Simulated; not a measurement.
# C₄H₁₀Cl₂GaN: single points with varied inputs

How do the results and run time of C₄H₁₀Cl₂GaN respond when the settings are drawn wide?

Computed with an electronic-structure code, Gaussian basis. Level: the settings change from run to run.

**1. The relaxed structure**

The geometry comes from an earlier relaxation with PBE0-D4 in a triple-zeta def2 set; it is a stationary point, not always the lowest conformer.

SMILES `CC(C)(C)[NH][Ga]([Cl])[Cl]`, 18 atoms, charge 0, spin multiplicity 1.

Atoms are counted from 1 here; the program's logs count them from 0.

Bond lengths: C1–C2 1.519 Å, C1–H9 1.093 Å, C1–H10 1.091 Å, C1–H11 1.093 Å, C2–C3 1.528 Å, C2–C4 1.528 Å, C2–N5 1.460 Å, C3–H12 1.094 Å, C3–H13 1.093 Å, C3–H14 1.092 Å, C4–H15 1.093 Å, C4–H16 1.094 Å, C4–H17 1.092 Å, N5–Ga6 1.794 Å, N5–H18 1.011 Å, Ga6–Cl7 2.125 Å, Ga6–Cl8 2.135 Å. Angles: C2–C1–H9 111.3°, C2–C1–H10 110.0°, C2–C1–H11 111.3°, H9–C1–H10 107.9°, H9–C1–H11 108.2°, H10–C1–H11 107.9°, C1–C2–C3 109.6°, C1–C2–C4 109.6°, C1–C2–N5 109.9°, C3–C2–C4 109.7°, C3–C2–N5 109.0°, C4–C2–N5 109.0°, C2–C3–H12 110.7°, C2–C3–H13 111.0°, C2–C3–H14 110.4°, H12–C3–H13 107.9°, H12–C3–H14 108.1°, H13–C3–H14 108.6° and more.

**2. r2SCANh/6-31G**

Set apart from the defaults: atoms shaken by 0.15 Å, a grid of angular degree 11, D4 dispersion, high accuracy, the search for lower states set to off.

The input, in.yaml:

```yaml
crystal:
  periodic: [false, false, false]
  atoms:
    - {symbol: C, position_ang: [1.051120, 0.724441, -0.445008]}
    - {symbol: C, position_ang: [0.050528, -0.071915, 0.175515]}
    - {symbol: C, position_ang: [0.362918, -1.325601, 0.689125]}
    - {symbol: C, position_ang: [0.078884, 0.447366, 1.644227]}
    - {symbol: N, position_ang: [-0.905443, -0.258401, -0.401355]}
    - {symbol: Ga, position_ang: [-1.590457, 0.365978, -1.875224]}
    - {symbol: Cl, position_ang: [-0.558008, 1.777837, -3.257092]}
    - {symbol: Cl, position_ang: [-3.571393, -0.002193, -2.314821]}
    - {symbol: H, position_ang: [0.561062, 1.971259, -0.490450]}
    - {symbol: H, position_ang: [2.008673, 0.850167, -0.143638]}
    - {symbol: H, position_ang: [1.437298, 0.044217, -1.437439]}
    - {symbol: H, position_ang: [-0.029977, -2.128700, 1.212536]}
    - {symbol: H, position_ang: [1.430332, -1.497036, 1.306374]}
    - {symbol: H, position_ang: [1.358844, -1.730148, -0.114289]}
    - {symbol: H, position_ang: [0.634637, 0.596332, 1.765783]}
    - {symbol: H, position_ang: [-0.615324, -0.010470, 2.246089]}
    - {symbol: H, position_ang: [-0.713063, 1.488154, 1.483689]}
    - {symbol: H, position_ang: [-1.874392, -0.716354, -0.091802]}
basis:
  gaussian: {orbitals: 6-31G, final_grid: {core_spheres: 5, valence_spheres: 4, degree: 11}}
hamiltonian: {xc: {name: r2SCANh}, dispersion: d4}
accuracy: high
scf: {lower_state_search: off}
output: {forces: true}
```

Launch:

```console
dft run in.yaml --threads 4 --pin off --events-out ev --progress --plain --max-ram 66560MiB --backend cpu
```

Output:

```text
Functional definition: r2SCANh
  name "r2SCANh"
  cite "Bursch, Neugebauer, Ehlert & Grimme, J. Chem. Phys. 156, 134105 (2022) doi:10.1063/5.0086040"
  cite "Furness, Kaplan, Ning, Perdew & Sun, J. Phys. Chem. Lett. 11, 8208 (2020) doi:10.1021/acs.jpclett.0c02405"
  cite "Furness, Kaplan, Ning, Perdew & Sun, J. Phys. Chem. Lett. 11, 9248 (2020) doi:10.1021/acs.jpclett.0c03077"
  parent r2scan
  parameter a = 0.1
  parameter k0 = 0.174
  parameter k1 = 0.065
  parameter a1 = 4.9479
  exchange = (1 - a)*r2scan_x(k0 = k0, k1 = k1, a1 = a1) + a*exact_x
  correlation = r2scan_c
these checks for a lower state are left out or cut short: stability, starts, cluster_reference, orbital_swaps, neighbouring_geometries, increment
2984 factors; integrals over basis functions are off by at most 9.8e-9 eV
mean field evaluation 1: about -83164.2377 eV, gradient 9.0e1 eV
mean field evaluation 2: about -83085.7101 eV, gradient 1.8e2 eV
mean field evaluation 4: about -83183.8189 eV, gradient 1.5e1 eV
mean field evaluation 8: about -83184.5887 eV, gradient 8.9e-1 eV
mean field evaluation 16: about -83184.5916 eV, gradient 3.5e-4 eV
mean field -83184.59164884 eV, -3056.9773585536 hartree, gradient 4.1e-8 eV, S^2 0.000000; 0 other end points of the search recorded, 0 dependent functions left out
the calculation of the forces begins
reference -83184.59164958 eV, -3056.9773585808 hartree; 53, 53 occupied and 67, 67 virtual orbitals, 2984 factors
Total energy: -83184.75581569 eV, -3056.9833915739 hartree
Atom 0 at     1.051120     0.724441    -0.445008 Å, force    -0.223410     2.332650    -5.742746 eV/Å
Atom 1 at     0.050528    -0.071915     0.175515 Å, force    17.523413     3.018028    16.606623 eV/Å
Atom 2 at     0.362918    -1.325601     0.689125 Å, force    14.274579    -7.736407    -0.558644 eV/Å
Atom 3 at     0.078884     0.447366     1.644227 Å, force   -96.971452   -17.496743   -22.442615 eV/Å
Atom 4 at    -0.905443    -0.258401    -0.401355 Å, force   -26.832314    -2.139154   -14.147120 eV/Å
Atom 5 at    -1.590457     0.365978    -1.875224 Å, force     2.143211     1.808638    -1.743511 eV/Å
Atom 6 at    -0.558008     1.777837    -3.257092 Å, force    -0.273878    -0.102090    -0.177191 eV/Å
Atom 7 at    -3.571393    -0.002193    -2.314821 Å, force    -2.052740    -0.505524    -0.316150 eV/Å
Atom 8 at     0.561062     1.971259    -0.490450 Å, force     1.472584    -3.986762    -0.766006 eV/Å
Atom 9 at     2.008673     0.850167    -0.143638 Å, force     2.648375     0.293993     2.871328 eV/Å
Atom 10 at     1.437298     0.044217    -1.437439 Å, force    -1.768533     2.377890     1.193451 eV/Å
Atom 11 at    -0.029977    -2.128700     1.212536 Å, force    -2.683816    -1.062402     0.074568 eV/Å
Atom 12 at     1.430332    -1.497036     1.306374 Å, force    -2.109482     2.111201     0.297990 eV/Å
Atom 13 at     1.358844    -1.730148    -0.114289 Å, force    -3.371933    -0.721832     0.173434 eV/Å
Atom 14 at     0.634637     0.596332     1.765783 Å, force    92.694615    24.550749    21.416954 eV/Å
Atom 15 at    -0.615324    -0.010470     2.246089 Å, force    -0.489806    -1.727102     1.641468 eV/Å
Atom 16 at    -0.713063     1.488154     1.483689 Å, force     2.585711    -1.522372     0.840136 eV/Å
Atom 17 at    -1.874392    -0.716354    -0.091802 Å, force     3.434874     0.507240     0.778030 eV/Å
Dipole moment:     0.232296    -0.460476     0.861472 e Å
Checks for a lower state left out: stability, starts, cluster_reference, orbital_swaps, neighbouring_geometries, increment
```

Wall time 6.5 s (4 threads of AMD EPYC 7R13, shared host); peak memory 0.64 GiB.

Largest force 101.061 eV/Å, dipole 4.82 D.

**3. PBEsol/aug-cc-pVTZ**

This run has atoms shaken by 0.03 Å, D3(BJ) with three-body dispersion.

The input, in.yaml:

```yaml
crystal:
  periodic: [false, false, false]
  atoms:
    - {symbol: C, position_ang: [1.193312, 0.726325, -0.461903]}
    - {symbol: C, position_ang: [0.221609, -0.081524, 0.330791]}
    - {symbol: C, position_ang: [0.782793, -1.491004, 0.560010]}
    - {symbol: C, position_ang: [-0.042398, 0.585917, 1.696650]}
    - {symbol: N, position_ang: [-1.031176, -0.188051, -0.424501]}
    - {symbol: Ga, position_ang: [-1.592513, 0.329627, -1.999288]}
    - {symbol: Cl, position_ang: [-0.577138, 1.593956, -3.367372]}
    - {symbol: Cl, position_ang: [-3.640076, -0.156503, -2.526557]}
    - {symbol: H, position_ang: [0.791592, 1.705502, -0.686358]}
    - {symbol: H, position_ang: [2.130724, 0.801406, 0.097092]}
    - {symbol: H, position_ang: [1.407299, 0.276793, -1.413330]}
    - {symbol: H, position_ang: [0.070678, -2.101412, 1.177758]}
    - {symbol: H, position_ang: [1.718037, -1.463157, 1.115852]}
    - {symbol: H, position_ang: [0.973301, -1.974899, -0.328432]}
    - {symbol: H, position_ang: [0.838188, 0.629929, 2.271064]}
    - {symbol: H, position_ang: [-0.817341, -0.017137, 2.282365]}
    - {symbol: H, position_ang: [-0.454931, 1.556510, 1.478113]}
    - {symbol: H, position_ang: [-1.696583, -0.737336, 0.073457]}
basis:
  gaussian: {orbitals: aug-cc-pVTZ}
hamiltonian: {xc: {name: PBEsol}, dispersion: d3bjatm}
output: {forces: true}
```

Launch:

```console
dft run in.yaml --threads 4 --pin off --events-out ev --progress --plain --max-ram 66560MiB --backend cuda --devices 0, --max-vram 37GiB
```

Output:

```text
Functional definition: PBEsol
  name "PBEsol"
  cite "Perdew et al., Phys. Rev. Lett. 100, 136406 (2008) doi:10.1103/PhysRevLett.100.136406"
  cite "Perdew, Burke & Ernzerhof, Phys. Rev. Lett. 77, 3865 (1996) doi:10.1103/PhysRevLett.77.3865"
  parent pbesol
  exchange = pbesol_x
  correlation = pbesol_c
2758 factors; their error is unknown
mean field evaluation 1: about -83075.5530 eV, gradient 1.2e2 eV
mean field evaluation 2: about -82811.8215 eV, gradient 3.1e2 eV
mean field evaluation 4: about -83103.5450 eV, gradient 3.1e1 eV
mean field evaluation 8: about -83105.6207 eV, gradient 4.3e-1 eV
mean field evaluation 16: about -83105.5407 eV, gradient 2.6e-3 eV
mean field -83105.54073381 eV, -3054.0722910089 hartree, gradient 2.2e-5 eV, S^2 0.000000; 0 other end points of the search recorded, 0 dependent functions left out
the calculation of the forces begins
reference -83105.54082028 eV, -3054.0722941864 hartree; 53, 53 occupied and 566, 566 virtual orbitals, 2758 factors
Total energy: -83105.77411143 eV, -3054.0808674783 hartree
Atom 0 at     1.193312     0.726325    -0.461903 Å, force     0.331687     0.143839     0.464949 eV/Å
Atom 1 at     0.221609    -0.081524     0.330791 Å, force    -0.244424    -0.691293     0.329951 eV/Å
Atom 2 at     0.782793    -1.491004     0.560010 Å, force    -1.124565     0.895169     2.486012 eV/Å
Atom 3 at    -0.042398     0.585917     1.696650 Å, force    -2.108695    -1.514690    -0.937044 eV/Å
Atom 4 at    -1.031176    -0.188051    -0.424501 Å, force     0.969567     0.108742     0.862983 eV/Å
Atom 5 at    -1.592513     0.329627    -1.999288 Å, force    -0.812573     0.426203    -1.033249 eV/Å
Atom 6 at    -0.577138     1.593956    -3.367372 Å, force     0.073969     0.022975    -0.135534 eV/Å
Atom 7 at    -3.640076    -0.156503    -2.526557 Å, force     0.459107     0.031204     0.115990 eV/Å
Atom 8 at     0.791592     1.705502    -0.686358 Å, force    -0.103924     0.746574     0.063413 eV/Å
Atom 9 at     2.130724     0.801406     0.097092 Å, force     0.224752     0.239295     0.024976 eV/Å
Atom 10 at     1.407299     0.276793    -1.413330 Å, force     0.235621    -0.567218    -0.831695 eV/Å
Atom 11 at     0.070678    -2.101412     1.177758 Å, force     0.302601     0.277095    -0.398266 eV/Å
Atom 12 at     1.718037    -1.463157     1.115852 Å, force     0.403365     0.159500     0.317921 eV/Å
Atom 13 at     0.973301    -1.974899    -0.328432 Å, force     0.342743    -1.295015    -2.437419 eV/Å
Atom 14 at     0.838188     0.629929     2.271064 Å, force     1.437739     0.232481     0.919617 eV/Å
Atom 15 at    -0.817341    -0.017137     2.282365 Å, force     0.724792     0.603995    -0.563622 eV/Å
Atom 16 at    -0.454931     1.556510     1.478113 Å, force    -0.231470     0.845458     0.215676 eV/Å
Atom 17 at    -1.696583    -0.737336     0.073457 Å, force    -0.880294    -0.664314     0.535339 eV/Å
Dipole moment:     0.425623    -0.204453     0.584943 e Å
```

Run time: 6.5 s. Hardware: 1 × H100 (card shared with other runs) with 4 threads of AMD EPYC 7R13, shared host; peak host memory 1.2 GiB.

Largest force 2.872 eV/Å, dipole 3.61 D.

**4. PBE0/aug-cc-pVDZ**

Options: D3(BJ) dispersion, the search for lower states set to full.

The input, in.yaml:

```yaml
crystal:
  periodic: [false, false, false]
  atoms:
    - {symbol: C, position_ang: [1.187085, 0.721671, -0.467871]}
    - {symbol: C, position_ang: [0.197793, -0.099850, 0.340980]}
    - {symbol: C, position_ang: [0.771257, -1.493958, 0.590678]}
    - {symbol: C, position_ang: [-0.072834, 0.591385, 1.676565]}
    - {symbol: N, position_ang: [-1.058437, -0.227972, -0.391011]}
    - {symbol: Ga, position_ang: [-1.652874, 0.369900, -1.974911]}
    - {symbol: Cl, position_ang: [-0.620363, 1.552960, -3.406753]}
    - {symbol: Cl, position_ang: [-3.651753, -0.185426, -2.477313]}
    - {symbol: H, position_ang: [0.805696, 1.727638, -0.658784]}
    - {symbol: H, position_ang: [2.127583, 0.817127, 0.077750]}
    - {symbol: H, position_ang: [1.402602, 0.249546, -1.429429]}
    - {symbol: H, position_ang: [0.064284, -2.107577, 1.156027]}
    - {symbol: H, position_ang: [1.700129, -1.438689, 1.163863]}
    - {symbol: H, position_ang: [0.976255, -1.997302, -0.356465]}
    - {symbol: H, position_ang: [0.843282, 0.677180, 2.266315]}
    - {symbol: H, position_ang: [-0.799146, 0.024296, 2.265443]}
    - {symbol: H, position_ang: [-0.476187, 1.592876, 1.512807]}
    - {symbol: H, position_ang: [-1.744388, -0.773795, 0.112130]}
basis:
  gaussian: {orbitals: aug-cc-pVDZ}
hamiltonian: {xc: {name: PBE0}, dispersion: d3bj}
scf: {lower_state_search: full}
```

Same command.

Output:

```text
Functional definition: PBE0
  name "PBE0"
  cite "Adamo & Barone, J. Chem. Phys. 110, 6158 (1999) doi:10.1063/1.478522"
  cite "Perdew, Burke & Ernzerhof, Phys. Rev. Lett. 77, 3865 (1996) doi:10.1103/PhysRevLett.77.3865"
  parent pbe
  parameter a = 0.25
  parameter kappa = 0.804
  parameter beta = 0.06672455060314922
  exchange = (1 - a)*pbe_x(kappa = kappa, mu = beta*pi^2/3) + a*exact_x
  correlation = pbe_c(beta = beta)
3045 factors; their error is unknown
mean field evaluation 1: about -83187.4894 eV, gradient 8.9e1 eV
mean field evaluation 2: about -83139.5303 eV, gradient 1.5e2 eV
mean field evaluation 4: about -83206.0439 eV, gradient 9.5e0 eV
mean field evaluation 8: about -83206.2541 eV, gradient 2.6e-1 eV
mean field evaluation 16: about -83206.6682 eV, gradient 3.2e-4 eV
mean field -83206.66822346 eV, -3057.7886577066 hartree, gradient 3.5e-5 eV, S^2 0.000000; 0 other end points of the search recorded, 0 dependent functions left out
reference -83206.66830374 eV, -3057.7886606570 hartree; 53, 53 occupied and 242, 242 virtual orbitals, 3045 factors
Total energy: -83207.13743642 eV, -3057.8059009651 hartree
```

Run time: 3.5 s. Hardware: 1 × H100 (card shared with other runs) with 4 threads of AMD EPYC 7R13, shared host; peak host memory 0.93 GiB.

**5. revPBE/6-31G**

This run has multiplicity 3, atoms shaken by 0.03 Å, finite nuclei, the search for lower states set to off.

The input, in.yaml:

```yaml
crystal:
  periodic: [false, false, false]
  atoms:
    - {symbol: C, position_ang: [1.249511, 0.712370, -0.496276]}
    - {symbol: C, position_ang: [0.208377, -0.121862, 0.388152]}
    - {symbol: C, position_ang: [0.775024, -1.510544, 0.575953]}
    - {symbol: C, position_ang: [-0.080821, 0.607350, 1.663319]}
    - {symbol: N, position_ang: [-1.028695, -0.161320, -0.334249]}
    - {symbol: Ga, position_ang: [-1.603545, 0.290786, -1.946898]}
    - {symbol: Cl, position_ang: [-0.632807, 1.574459, -3.343276]}
    - {symbol: Cl, position_ang: [-3.660521, -0.146131, -2.439078]}
    - {symbol: H, position_ang: [0.818674, 1.722709, -0.650949]}
    - {symbol: H, position_ang: [2.123662, 0.860832, 0.024947]}
    - {symbol: H, position_ang: [1.408898, 0.252985, -1.395187]}
    - {symbol: H, position_ang: [0.099995, -2.117019, 1.163416]}
    - {symbol: H, position_ang: [1.735921, -1.489609, 1.190770]}
    - {symbol: H, position_ang: [0.954983, -2.011863, -0.341053]}
    - {symbol: H, position_ang: [0.867715, 0.686780, 2.276944]}
    - {symbol: H, position_ang: [-0.865416, 0.009073, 2.262827]}
    - {symbol: H, position_ang: [-0.489480, 1.588345, 1.507794]}
    - {symbol: H, position_ang: [-1.730614, -0.779259, 0.102320]}
basis:
  gaussian: {orbitals: 6-31G, nuclear_model: gaussian}
magnetization: {spin_polarized: true, initial_magnetization: 2}
hamiltonian: {xc: {name: revPBE}}
scf: {lower_state_search: off}
output: {forces: true}
```

Launch:

```console
dft run in.yaml --threads 4 --pin off --events-out ev --progress --plain --max-ram 66560MiB --backend cpu
```

Output:

```text
Functional definition: revPBE
  name "revPBE"
  cite "Zhang & Yang, Phys. Rev. Lett. 80, 890 (1998) doi:10.1103/PhysRevLett.80.890"
  cite "Perdew, Burke & Ernzerhof, Phys. Rev. Lett. 77, 3865 (1996) doi:10.1103/PhysRevLett.77.3865"
  parameter kappa = 1.245
  parameter beta = 0.06672455060314922
  exchange = pbe_x(kappa = kappa, mu = beta*pi^2/3)
  correlation = pbe_c(beta = beta)
these checks for a lower state are left out or cut short: stability, starts, cluster_reference, orbital_swaps, neighbouring_geometries, increment
1499 factors; integrals over basis functions are off by at most 1.8e-4 eV
mean field evaluation 1: about -83181.2538 eV, gradient 6.2e1 eV
mean field evaluation 2: about -83066.5299 eV, gradient 1.4e2 eV
mean field evaluation 4: about -83195.2387 eV, gradient 3.0e1 eV
mean field evaluation 8: about -83200.6721 eV, gradient 2.7e0 eV
mean field evaluation 16: about -83200.7056 eV, gradient 1.3e-3 eV
mean field -83200.70556973 eV, -3057.5695342237 hartree, gradient 8.7e-6 eV, S^2 2.002639; 0 other end points of the search recorded, 0 dependent functions left out
the calculation of the forces begins
reference -83200.70563247 eV, -3057.5695365294 hartree; 54, 52 occupied and 66, 68 virtual orbitals, 1499 factors
Total energy: -83200.70563247 eV, -3057.5695365294 hartree
Atom 0 at     1.249511     0.712370    -0.496276 Å, force    -3.603039     1.369435     2.019315 eV/Å
Atom 1 at     0.208377    -0.121862     0.388152 Å, force     2.093995     1.476472    -2.078223 eV/Å
Atom 2 at     0.775024    -1.510544     0.575953 Å, force     0.937490    -0.438578     2.138892 eV/Å
Atom 3 at    -0.080821     0.607350     1.663319 Å, force    -0.253787    -1.064489     2.959335 eV/Å
Atom 4 at    -1.028695    -0.161320    -0.334249 Å, force     0.237906    -1.189889     3.669638 eV/Å
Atom 5 at    -1.603545     0.290786    -1.946898 Å, force     0.072734    -1.336590    -3.235439 eV/Å
Atom 6 at    -0.632807     1.574459    -3.343276 Å, force     1.362166     2.413716    -1.755540 eV/Å
Atom 7 at    -3.660521    -0.146131    -2.439078 Å, force    -2.762282    -0.203663    -0.126321 eV/Å
Atom 8 at     0.818674     1.722709    -0.650949 Å, force     0.084380    -0.172980    -0.239603 eV/Å
Atom 9 at     2.123662     0.860832     0.024947 Å, force     2.573109     0.120349     1.519141 eV/Å
Atom 10 at     1.408898     0.252985    -1.395187 Å, force     0.548492    -1.377696    -2.799346 eV/Å
Atom 11 at     0.099995    -2.117019     1.163416 Å, force    -0.625217    -0.611112     0.423388 eV/Å
Atom 12 at     1.735921    -1.489609     1.190770 Å, force    -0.748874     0.262599    -0.702703 eV/Å
Atom 13 at     0.954983    -2.011863    -0.341053 Å, force     0.299834    -0.542572    -1.333019 eV/Å
Atom 14 at     0.867715     0.686780     2.276944 Å, force    -0.711877    -0.040453    -0.328932 eV/Å
Atom 15 at    -0.865416     0.009073     2.262827 Å, force     0.996324     0.733933    -0.397183 eV/Å
Atom 16 at    -0.489480     1.588345     1.507794 Å, force    -0.242618     0.903860    -0.227793 eV/Å
Atom 17 at    -1.730614    -0.779259     0.102320 Å, force    -0.258739    -0.302342     0.494395 eV/Å
Dipole moment:     0.807788    -0.199620     1.635861 e Å
Checks for a lower state left out: stability, starts, cluster_reference, orbital_swaps, neighbouring_geometries, increment
```

Wall time 3 s (4 threads of AMD EPYC 7R13, shared host).

Largest force 4.351 eV/Å, dipole 8.82 D, ⟨S²⟩ 2.003.

(Continued in part 2 of 2.)
